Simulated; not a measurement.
# C₂HFI₂: a spread of methods and bases

Aim: run C₂HFI₂ under a spread of inputs, and see what each costs and gives.

The runs use an electronic-structure code, Gaussian basis; the settings change from run to run.

### 1 The relaxed structure

An earlier PBE0-D4 in a triple-zeta def2 set relaxation fixed the geometry. I takes a core potential in def2 sets; no spin-orbit term is included.

SMILES `FC=C(I)I`, 6 atoms, charge 0, spin multiplicity 1.

Atoms are counted from 1 here; the program's logs count them from 0.

Bond lengths: F1–C2 1.328 Å, C2–C3 1.325 Å, C2–H6 1.084 Å, C3–I4 2.067 Å, C3–I5 2.072 Å. Angles: F1–C2–C3 122.5°, F1–C2–H6 113.4°, C3–C2–H6 124.2°, C2–C3–I4 121.7°, C2–C3–I5 118.9°, I4–C3–I5 119.4°.

### 2 r2SCAN50/def2-SVP

This run has charge -1, multiplicity 2, D3(BJ) with three-body dispersion, the search for lower states set to off.

Input file in.yaml:

```yaml
crystal:
  periodic: [false, false, false]
  atoms:
    - {symbol: F, position_ang: [0.093532, -1.290470, 1.336119]}
    - {symbol: C, position_ang: [0.206853, -0.103759, 0.751750]}
    - {symbol: C, position_ang: [-0.116263, 0.097583, -0.517752]}
    - {symbol: I, position_ang: [-0.831452, -1.430060, -1.711622]}
    - {symbol: I, position_ang: [0.104344, 1.996021, -1.318231]}
    - {symbol: H, position_ang: [0.584987, 0.666684, 1.413536]}
basis:
  gaussian: {orbitals: def2-SVP}
total_charge: -1
magnetization: {spin_polarized: true, initial_magnetization: 1}
hamiltonian: {xc: {name: r2SCAN50}, dispersion: d3bjatm}
scf: {lower_state_search: off}
output: {forces: true}
```

Run with:

```
$ dft run in.yaml --threads 4 --pin off --events-out ev --progress --plain --max-ram 10444MiB
```

Standard output (excerpt; [...] marks lines left out):

```text
Functional definition: r2SCAN50
  name "r2SCAN50"
  cite "Bursch, Neugebauer, Ehlert & Grimme, J. Chem. Phys. 156, 134105 (2022) doi:10.1063/5.0086040"
  cite "Furness, Kaplan, Ning, Perdew & Sun, J. Phys. Chem. Lett. 11, 8208 (2020) doi:10.1021/acs.jpclett.0c02405"
  cite "Furness, Kaplan, Ning, Perdew & Sun, J. Phys. Chem. Lett. 11, 9248 (2020) doi:10.1021/acs.jpclett.0c03077"
  parent r2scan
[...]
1144 factors; integrals over basis functions are off by at most 1.2e-3 eV
[...]
mean field -21003.57126468 eV, -771.8670072450 hartree, gradient 2.6e-6 eV, S^2 0.790208; 0 other end points of the search recorded, 0 dependent functions left out
[...]
reference -21003.57126949 eV, -771.8670074218 hartree; 37, 36 occupied and 62, 63 virtual orbitals, 1144 factors
Total energy: -21003.64943127 eV, -771.8698798142 hartree
Atom 0 at     0.093532    -1.290470     1.336119 Å, force     0.074131    -0.192342     0.411058 eV/Å
Atom 1 at     0.206853    -0.103759     0.751750 Å, force     0.012482    -0.125966     0.145666 eV/Å
Atom 2 at    -0.116263     0.097583    -0.517752 Å, force     0.481967    -0.762456     2.271983 eV/Å
Atom 3 at    -0.831452    -1.430060    -1.711622 Å, force    -1.116164    -2.683625    -1.618001 eV/Å
Atom 4 at     0.104344     1.996021    -1.318231 Å, force     0.552737     3.811413    -1.231579 eV/Å
Atom 5 at     0.584987     0.666684     1.413536 Å, force    -0.005153    -0.047025     0.020873 eV/Å
Dipole moment:     0.055187     0.034458     0.160454 e Å
Checks for a lower state left out: stability, starts, cluster_reference, orbital_swaps, neighbouring_geometries, increment
```

It took 5 s on 4 threads of Arm Neoverse V1, shared host.

Largest force 4.043 eV/Å, ⟨S²⟩ 0.790.

### 3 wB97M-V/def2-TZVPD

Options: charge -1, multiplicity 2, atoms shaken by 0.03 Å.

Input file in.yaml:

```yaml
crystal:
  periodic: [false, false, false]
  atoms:
    - {symbol: F, position_ang: [0.121747, -1.231787, 1.321517]}
    - {symbol: C, position_ang: [0.204735, -0.052620, 0.733070]}
    - {symbol: C, position_ang: [-0.113192, 0.053052, -0.499656]}
    - {symbol: I, position_ang: [-0.895415, -1.517984, -1.715537]}
    - {symbol: I, position_ang: [0.118749, 1.990273, -1.330101]}
    - {symbol: H, position_ang: [0.633232, 0.671064, 1.384829]}
basis:
  gaussian: {orbitals: def2-TZVPD}
total_charge: -1
magnetization: {spin_polarized: true, initial_magnetization: 1}
hamiltonian: {xc: {name: wB97M-V}}
output: {forces: true}
```

Launched as before.

Standard output (excerpt; [...] marks lines left out):

```text
Functional definition: wB97M-V
  name "wB97M-V"
  cite "Mardirossian & Head-Gordon, J. Chem. Phys. 144, 214110 (2016) doi:10.1063/1.4952647"
  cite "Becke, J. Chem. Phys. 107, 8554 (1997) doi:10.1063/1.475007"
  cite "Vydrov & Van Voorhis, J. Chem. Phys. 133, 244103 (2010) doi:10.1063/1.3521275"
  # Of w^i u^j: cxij and so on, Table III.
[...]
  gx(w, u) = 1 - cx + cx01*u + cx10*w
  gss(w, u) = css00 + css04*u^4 + css10*w + css20*w^2 + css43*w^4*u^3
  gos(w, u) = cos00 + cos10*w + (cos20 + cos21*u)*w^2 + (cos60 + cos61*u)*w^6
[...]
      + integral(e_c_pw_mod_opposite_spin*gos(b97_w_opposite, b97_u_opposite)) + vv10(b, c)
1482 factors; their error is unknown
406 factors; integrals over basis functions are off by at most 1.7e-4 eV
[...]
mean field -21007.93492177 eV, -772.0273686854 hartree, gradient 2.9e-5 eV, S^2 0.759370; 2 other end points of the search recorded, 0 dependent functions left out
[...]
reference -21007.93498902 eV, -772.0273711567 hartree; 37, 36 occupied and 204, 205 virtual orbitals, 1482 factors
Total energy: -21007.93498902 eV, -772.0273711567 hartree
Atom 0 at     0.121747    -1.231787     1.321517 Å, force    -0.137800    -1.865406     1.394438 eV/Å
Atom 1 at     0.204735    -0.052620     0.733070 Å, force     0.901544     0.070150     1.937937 eV/Å
Atom 2 at    -0.113192     0.053052    -0.499656 Å, force    -0.300236     1.382898    -1.915375 eV/Å
Atom 3 at    -0.895415    -1.517984    -1.715537 Å, force    -0.856036    -1.972117    -1.143875 eV/Å
Atom 4 at     0.118749     1.990273    -1.330101 Å, force     0.265114     1.725101    -0.556980 eV/Å
Atom 5 at     0.633232     0.671064     1.384829 Å, force     0.127414     0.659374     0.283855 eV/Å
Dipole moment:     0.168980     0.278430     0.306279 e Å
```

Wall time 86 s (4 threads of Arm Neoverse V1, shared host); peak memory 1.9 GiB.

Largest force 2.435 eV/Å, ⟨S²⟩ 0.759.

### 4 B3LYP5/STO-3G

This run has finite nuclei.

Input file in.yaml:

```yaml
crystal:
  periodic: [false, false, false]
  atoms:
    - {symbol: F, position_ang: [0.093532, -1.290470, 1.336119]}
    - {symbol: C, position_ang: [0.206853, -0.103759, 0.751750]}
    - {symbol: C, position_ang: [-0.116263, 0.097583, -0.517752]}
    - {symbol: I, position_ang: [-0.831452, -1.430060, -1.711622]}
    - {symbol: I, position_ang: [0.104344, 1.996021, -1.318231]}
    - {symbol: H, position_ang: [0.584987, 0.666684, 1.413536]}
basis:
  gaussian: {orbitals: STO-3G, nuclear_model: gaussian}
hamiltonian: {xc: {name: B3LYP5}}
output: {forces: true}
```

The command is unchanged.

Standard output (excerpt; [...] marks lines left out):

```text
Functional definition: B3LYP5
  name "B3LYP5"
  cite "Stephens, Devlin, Chabalowski & Frisch, J. Phys. Chem. 98, 11623 (1994) doi:10.1021/j100096a001"
  cite "Becke, Phys. Rev. A 38, 3098 (1988) doi:10.1103/PhysRevA.38.3098"
  cite "Lee, Yang & Parr, Phys. Rev. B 37, 785 (1988) doi:10.1103/PhysRevB.37.785"
  cite "Vosko, Wilk & Nusair, Can. J. Phys. 58, 1200 (1980) doi:10.1139/p80-159"
[...]
811 factors; integrals over basis functions are off by at most 2.7e-5 eV
[...]
mean field -377673.92328461 eV, -13879.2606841298 hartree, gradient 9.5e-6 eV, S^2 0.000000; 0 other end points of the search recorded, 0 dependent functions left out
[...]
reference -377673.92345269 eV, -13879.2606903065 hartree; 64, 64 occupied and 6, 6 virtual orbitals, 811 factors
Total energy: -377673.92345269 eV, -13879.2606903065 hartree
Atom 0 at     0.093532    -1.290470     1.336119 Å, force    -0.208763    -2.236537     1.117896 eV/Å
Atom 1 at     0.206853    -0.103759     0.751750 Å, force     0.297937     0.404655     0.687029 eV/Å
Atom 2 at    -0.116263     0.097583    -0.517752 Å, force    -0.300894     0.730776    -1.626915 eV/Å
Atom 3 at    -0.831452    -1.430060    -1.711622 Å, force    -0.313944    -0.875596    -0.356278 eV/Å
Atom 4 at     0.104344     1.996021    -1.318231 Å, force     0.145922     0.980771    -0.304315 eV/Å
Atom 5 at     0.584987     0.666684     1.413536 Å, force     0.379742     0.995932     0.482584 eV/Å
Dipole moment:     0.072453     0.033728     0.220070 e Å
```

It took 1.4 s on 4 threads of Arm Neoverse V1, shared host.

Largest force 2.509 eV/Å, dipole 1.12 D.

### 5 B97M-V/def2-TZVPP

Options: atoms shaken by 0.15 Å.

Input file in.yaml:

```yaml
crystal:
  periodic: [false, false, false]
  atoms:
    - {symbol: F, position_ang: [-0.050823, -1.414402, 1.338457]}
    - {symbol: C, position_ang: [0.158021, 0.000241, 0.852420]}
    - {symbol: C, position_ang: [-0.149721, -0.035024, -0.336059]}
    - {symbol: I, position_ang: [-0.741230, -1.188903, -1.833718]}
    - {symbol: I, position_ang: [0.326379, 2.203419, -1.244146]}
    - {symbol: H, position_ang: [0.516125, 0.789944, 1.344805]}
basis:
  gaussian: {orbitals: def2-TZVPP}
hamiltonian: {xc: {name: B97M-V}}
```

The command is unchanged.

Standard output (excerpt; [...] marks lines left out):

```text
Functional definition: B97M-V
  name "B97M-V"
  cite "Mardirossian & Head-Gordon, J. Chem. Phys. 142, 074111 (2015) doi:10.1063/1.4907719"
  cite "Becke, J. Chem. Phys. 107, 8554 (1997) doi:10.1063/1.475007"
  cite "Vydrov & Van Voorhis, J. Chem. Phys. 133, 244103 (2010) doi:10.1063/1.3521275"
  # Of w^i u^j: cxij and so on, Table III.
[...]
  gx(w, u) = cx00 + cx01*u + cx02*u^2 + (cx10 + cx11*u)*w
  gss(w, u) = css00 + css02*u^2 + css10*w + (css32*w^3 + css42*w^4)*u^2
  gos(w, u) = cos00 + cos01*u + cos03*u^3 + cos10*w + cos32*w^3*u^2
[...]
      + integral(e_c_pw_mod_opposite_spin*gos(b97_w_opposite, b97_u_opposite)) + vv10(b, c)
1309 factors; their error is unknown
[...]
mean field -21006.43400317 eV, -771.9722109440 hartree, gradient 6.0e-5 eV, S^2 0.000000; 0 other end points of the search recorded, 0 dependent functions left out
reference -21006.43405388 eV, -771.9722128077 hartree; 36, 36 occupied and 171, 171 virtual orbitals, 1309 factors
Total energy: -21006.43405388 eV, -771.9722128077 hartree
```

It took 9 s on 4 threads of Arm Neoverse V1, shared host.

### 6 B3LYP/def2-TZVPP

Set apart from the defaults: unrestricted orbitals, atoms shaken by 0.15 Å, relativity set to scalar, high accuracy.

Input file in.yaml:

```yaml
crystal:
  periodic: [false, false, false]
  atoms:
    - {symbol: F, position_ang: [0.067776, -1.327235, 1.155926]}
    - {symbol: C, position_ang: [0.238348, -0.199080, 0.889584]}
    - {symbol: C, position_ang: [-0.179266, 0.010805, -0.761530]}
    - {symbol: I, position_ang: [-0.911991, -1.375515, -1.732067]}
    - {symbol: I, position_ang: [0.273891, 1.924742, -1.432063]}
    - {symbol: H, position_ang: [0.879700, 0.434445, 1.381835]}
basis:
  gaussian: {orbitals: def2-TZVPP}
magnetization: {spin_polarized: true, initial_magnetization: 0}
hamiltonian: {xc: {name: B3LYP}, pseudopotentials: {relativity: scalar}}
accuracy: high
output: {forces: true}
```

The command is unchanged.

Standard output (excerpt; [...] marks lines left out):

```text
Functional definition: B3LYP
  name "B3LYP"
  cite "Stephens, Devlin, Chabalowski & Frisch, J. Phys. Chem. 98, 11623 (1994) doi:10.1021/j100096a001"
  cite "Becke, Phys. Rev. A 38, 3098 (1988) doi:10.1103/PhysRevA.38.3098"
  cite "Lee, Yang & Parr, Phys. Rev. B 37, 785 (1988) doi:10.1103/PhysRevB.37.785"
  cite "Vosko, Wilk & Nusair, Can. J. Phys. 58, 1200 (1980) doi:10.1139/p80-159"
[...]
3723 factors; integrals over basis functions are off by at most 2.2e-8 eV
[...]
mean field -21014.52441092 eV, -772.2695279450 hartree, gradient 4.4e-8 eV, S^2 0.219634; 3 other end points of the search recorded, 0 dependent functions left out
[...]
reference -21014.52444572 eV, -772.2695292239 hartree; 36, 36 occupied and 171, 171 virtual orbitals, 3723 factors
Total energy: -21014.52444572 eV, -772.2695292239 hartree
Relativity: scalar
Atom 0 at     0.067776    -1.327235     1.155926 Å, force    -1.094406    -9.837037     4.043687 eV/Å
Atom 1 at     0.238348    -0.199080     0.889584 Å, force    -2.019885     7.892818   -11.073371 eV/Å
Atom 2 at    -0.179266     0.010805    -0.761530 Å, force     4.183679     4.370480     9.135578 eV/Å
Atom 3 at    -0.911991    -1.375515    -1.732067 Å, force    -2.361169    -4.209262    -3.046311 eV/Å
Atom 4 at     0.273891     1.924742    -1.432063 Å, force    -0.056244     0.352078    -0.301327 eV/Å
Atom 5 at     0.879700     0.434445     1.381835 Å, force     1.348025     1.430923     1.241744 eV/Å
Dipole moment:     0.091869    -0.138565     0.232230 e Å
```

It took 47 s on 4 threads of Arm Neoverse V1, shared host; peak memory 1.7 GiB.

Largest force 13.748 eV/Å, dipole 1.37 D, ⟨S²⟩ 0.220. The spin excess of 0.22 shows a contaminated determinant.

### 7 r2SCAN0/def2-TZVPP

Set apart from the defaults: charge +1, multiplicity 2.

Input file in.yaml:

```yaml
crystal:
  periodic: [false, false, false]
  atoms:
    - {symbol: F, position_ang: [0.093532, -1.290470, 1.336119]}
    - {symbol: C, position_ang: [0.206853, -0.103759, 0.751750]}
    - {symbol: C, position_ang: [-0.116263, 0.097583, -0.517752]}
    - {symbol: I, position_ang: [-0.831452, -1.430060, -1.711622]}
    - {symbol: I, position_ang: [0.104344, 1.996021, -1.318231]}
    - {symbol: H, position_ang: [0.584987, 0.666684, 1.413536]}
basis:
  gaussian: {orbitals: def2-TZVPP}
total_charge: 1
magnetization: {spin_polarized: true, initial_magnetization: 1}
hamiltonian: {xc: {name: r2SCAN0}}
output: {forces: true}
```

Same command.

Standard output (excerpt; [...] marks lines left out):

```text
Functional definition: r2SCAN0
  name "r2SCAN0"
  cite "Bursch, Neugebauer, Ehlert & Grimme, J. Chem. Phys. 156, 134105 (2022) doi:10.1063/5.0086040"
  cite "Furness, Kaplan, Ning, Perdew & Sun, J. Phys. Chem. Lett. 11, 8208 (2020) doi:10.1021/acs.jpclett.0c02405"
  cite "Furness, Kaplan, Ning, Perdew & Sun, J. Phys. Chem. Lett. 11, 9248 (2020) doi:10.1021/acs.jpclett.0c03077"
  parent r2scan
[...]
1411 factors; their error is unknown
[...]
mean field -21002.97047508 eV, -771.8449286344 hartree, gradient 1.6e-5 eV, S^2 0.761615; 4 other end points of the search recorded, 0 dependent functions left out
[...]
reference -21002.97048606 eV, -771.8449290380 hartree; 36, 35 occupied and 171, 172 virtual orbitals, 1411 factors
Total energy: -21002.97048606 eV, -771.8449290380 hartree
Atom 0 at     0.093532    -1.290470     1.336119 Å, force     0.111500     1.712108    -1.020753 eV/Å
Atom 1 at     0.206853    -0.103759     0.751750 Å, force     0.537234    -1.700782     3.229157 eV/Å
Atom 2 at    -0.116263     0.097583    -0.517752 Å, force    -0.910899     0.322515    -3.377916 eV/Å
Atom 3 at    -0.831452    -1.430060    -1.711622 Å, force     0.299633     0.485090     0.626984 eV/Å
Atom 4 at     0.104344     1.996021    -1.318231 Å, force    -0.016103    -0.724380     0.538129 eV/Å
Atom 5 at     0.584987     0.666684     1.413536 Å, force    -0.021365    -0.094550     0.004399 eV/Å
Dipole moment:     0.135499     0.185828     0.311053 e Å
```

Run time: 20 s. Hardware: 4 threads of Arm Neoverse V1, shared host; peak memory 0.86 GiB.

Largest force 3.689 eV/Å, ⟨S²⟩ 0.762.

### 8 HSE06/STO-3G

Options: high accuracy.

Edit in.yaml of step 7 so:

```diff
@@ -10,6 +10,5 @@
 basis:
-  gaussian: {orbitals: def2-TZVPP}
-total_charge: 1
-magnetization: {spin_polarized: true, initial_magnetization: 1}
-hamiltonian: {xc: {name: r2SCAN0}}
+  gaussian: {orbitals: STO-3G}
+hamiltonian: {xc: {name: HSE06}}
+accuracy: high
 output: {forces: true}
```

The command is unchanged.

Standard output (excerpt; [...] marks lines left out):

```text
Functional definition: HSE06
  name "HSE06"
  cite "Heyd, Scuseria & Ernzerhof, J. Chem. Phys. 118, 8207 (2003) doi:10.1063/1.1564060"
  cite "Krukau, Vydrov, Izmaylov & Scuseria, J. Chem. Phys. 125, 224106 (2006) doi:10.1063/1.2404663"
  cite "Heyd & Scuseria, J. Chem. Phys. 120, 7274 (2004) doi:10.1063/1.1668634"
  cite "Ernzerhof & Perdew, J. Chem. Phys. 109, 3313 (1998) doi:10.1063/1.476928"
  cite "Perdew, Burke & Ernzerhof, Phys. Rev. Lett. 77, 3865 (1996) doi:10.1103/PhysRevLett.77.3865"
  parent pbe
[...]
  # The whole range is PBE's own exchange, as in plane waves. The composition of these papers is wPBEh.
[...]
1065 factors; integrals over basis functions are off by at most 3.6e-8 eV
77 factors; integrals over basis functions are off by at most 7.4e-10 eV
[...]
mean field -377673.18848433 eV, -13879.2336807174 hartree, gradient 1.9e-8 eV, S^2 0.000000; 0 other end points of the search recorded, 0 dependent functions left out
[...]
reference -377673.18848640 eV, -13879.2336807935 hartree; 64, 64 occupied and 6, 6 virtual orbitals, 1065 factors
Total energy: -377673.18848640 eV, -13879.2336807935 hartree
Atom 0 at     0.093532    -1.290470     1.336119 Å, force    -0.172599    -1.807894     0.890521 eV/Å
Atom 1 at     0.206853    -0.103759     0.751750 Å, force     0.190753     0.136025     0.540575 eV/Å
Atom 2 at    -0.116263     0.097583    -0.517752 Å, force    -0.259885     0.698471    -1.460248 eV/Å
Atom 3 at    -0.831452    -1.430060    -1.711622 Å, force    -0.208075    -0.641338    -0.186205 eV/Å
Atom 4 at     0.104344     1.996021    -1.318231 Å, force     0.112417     0.689108    -0.180008 eV/Å
Atom 5 at     0.584987     0.666684     1.413536 Å, force     0.337389     0.925627     0.395366 eV/Å
Dipole moment:     0.078966     0.036931     0.239711 e Å
```

It took 3.1 s on 4 threads of Arm Neoverse V1, shared host.

Largest force 2.023 eV/Å, dipole 1.23 D.

### 9 B3LYP5/ANO-RCC-VTZP

This run has high accuracy.

Edit in.yaml of step 8 so:

```diff
@@ -10,4 +10,4 @@
 basis:
-  gaussian: {orbitals: STO-3G}
-hamiltonian: {xc: {name: HSE06}}
+  gaussian: {orbitals: ANO-RCC-VTZP}
+hamiltonian: {xc: {name: B3LYP5}}
 accuracy: high
```

Same command.

Standard output (excerpt; [...] marks lines left out):

```text
Functional definition: B3LYP5
  name "B3LYP5"
  cite "Stephens, Devlin, Chabalowski & Frisch, J. Phys. Chem. 98, 11623 (1994) doi:10.1021/j100096a001"
  cite "Becke, Phys. Rev. A 38, 3098 (1988) doi:10.1103/PhysRevA.38.3098"
  cite "Lee, Yang & Parr, Phys. Rev. B 37, 785 (1988) doi:10.1103/PhysRevB.37.785"
  cite "Vosko, Wilk & Nusair, Can. J. Phys. 58, 1200 (1980) doi:10.1139/p80-159"
[...]
4333 factors; integrals over basis functions are off by at most 4.9e-9 eV
[...]
mean field -392054.09497918 eV, -14407.7222466748 hartree, gradient 6.6e-8 eV, S^2 0.000000; 0 other end points of the search recorded, 0 dependent functions left out
[...]
reference -392054.09501747 eV, -14407.7222480818 hartree; 64, 64 occupied and 176, 176 virtual orbitals, 4333 factors
Total energy: -392054.09501747 eV, -14407.7222480818 hartree
Relativity: scalar
Atom 0 at     0.093532    -1.290470     1.336119 Å, force    -0.027109    -0.416220     0.248267 eV/Å
Atom 1 at     0.206853    -0.103759     0.751750 Å, force     0.088481     0.468349    -0.081225 eV/Å
Atom 2 at    -0.116263     0.097583    -0.517752 Å, force     0.075304    -0.053766     0.301628 eV/Å
Atom 3 at    -0.831452    -1.430060    -1.711622 Å, force    -0.162150    -0.354140    -0.264379 eV/Å
Atom 4 at     0.104344     1.996021    -1.318231 Å, force     0.054579     0.441501    -0.174959 eV/Å
Atom 5 at     0.584987     0.666684     1.413536 Å, force    -0.029105    -0.085724    -0.029332 eV/Å
Dipole moment:     0.056587     0.184257     0.042574 e Å
```

Wall time 4.4 min (4 threads of Arm Neoverse V1, shared host); peak memory 2.4 GiB.

Largest force 0.485 eV/Å, dipole 0.95 D.

### 10 All runs side by side

```
              level  charge  multiplicity  geometry  functions  energy (eV)     time
  r2SCAN50/def2-SVP      -1             2   relaxed         99   -21003.649      5 s
 wB97M-V/def2-TZVPD      -1             2    shaken        241   -21007.935     86 s
      B3LYP5/STO-3G       0             1   relaxed         70  -377673.923    1.4 s
  B97M-V/def2-TZVPP       0             1    shaken        207   -21006.434      9 s
   B3LYP/def2-TZVPP       0             1    shaken        207   -21014.524     47 s
 r2SCAN0/def2-TZVPP       1             2   relaxed        207   -21002.970     20 s
       HSE06/STO-3G       0             1   relaxed         70  -377673.188    3.1 s
B3LYP5/ANO-RCC-VTZP       0             1   relaxed        240  -392054.095  4.4 min
```

### 11 What came out

| quantity | value |
| --- | --- |
| runs | 8 |
| quickest | B3LYP5/STO-3G, 1.4 s |
| slowest | B3LYP5/ANO-RCC-VTZP, 4.4 min |
| spread of total energies, same state and geometry | 14380.9 eV |
| dipole, same state and geometry | 0.95 to 1.23 D |

**Reading.** Run time spans a factor of 196, from B3LYP5/STO-3G to B3LYP5/ANO-RCC-VTZP. The jobs differ in tasks and options as well as level. Some of these runs are scalar-relativistic and others not, which shifts the totals of all-electron atoms past neon by several eV an atom and more; core potentials, where a basis has them, take the core out of the total altogether. At the PBE0-D4/def2-TZVP geometry and in the same state, the sound runs without point charges leave forces up to 2.51 eV/Å (B3LYP5/STO-3G), against 13.7 eV/Å where the atoms were moved. At that geometry and state the dipole changes by 29 % between the lowest and highest value.
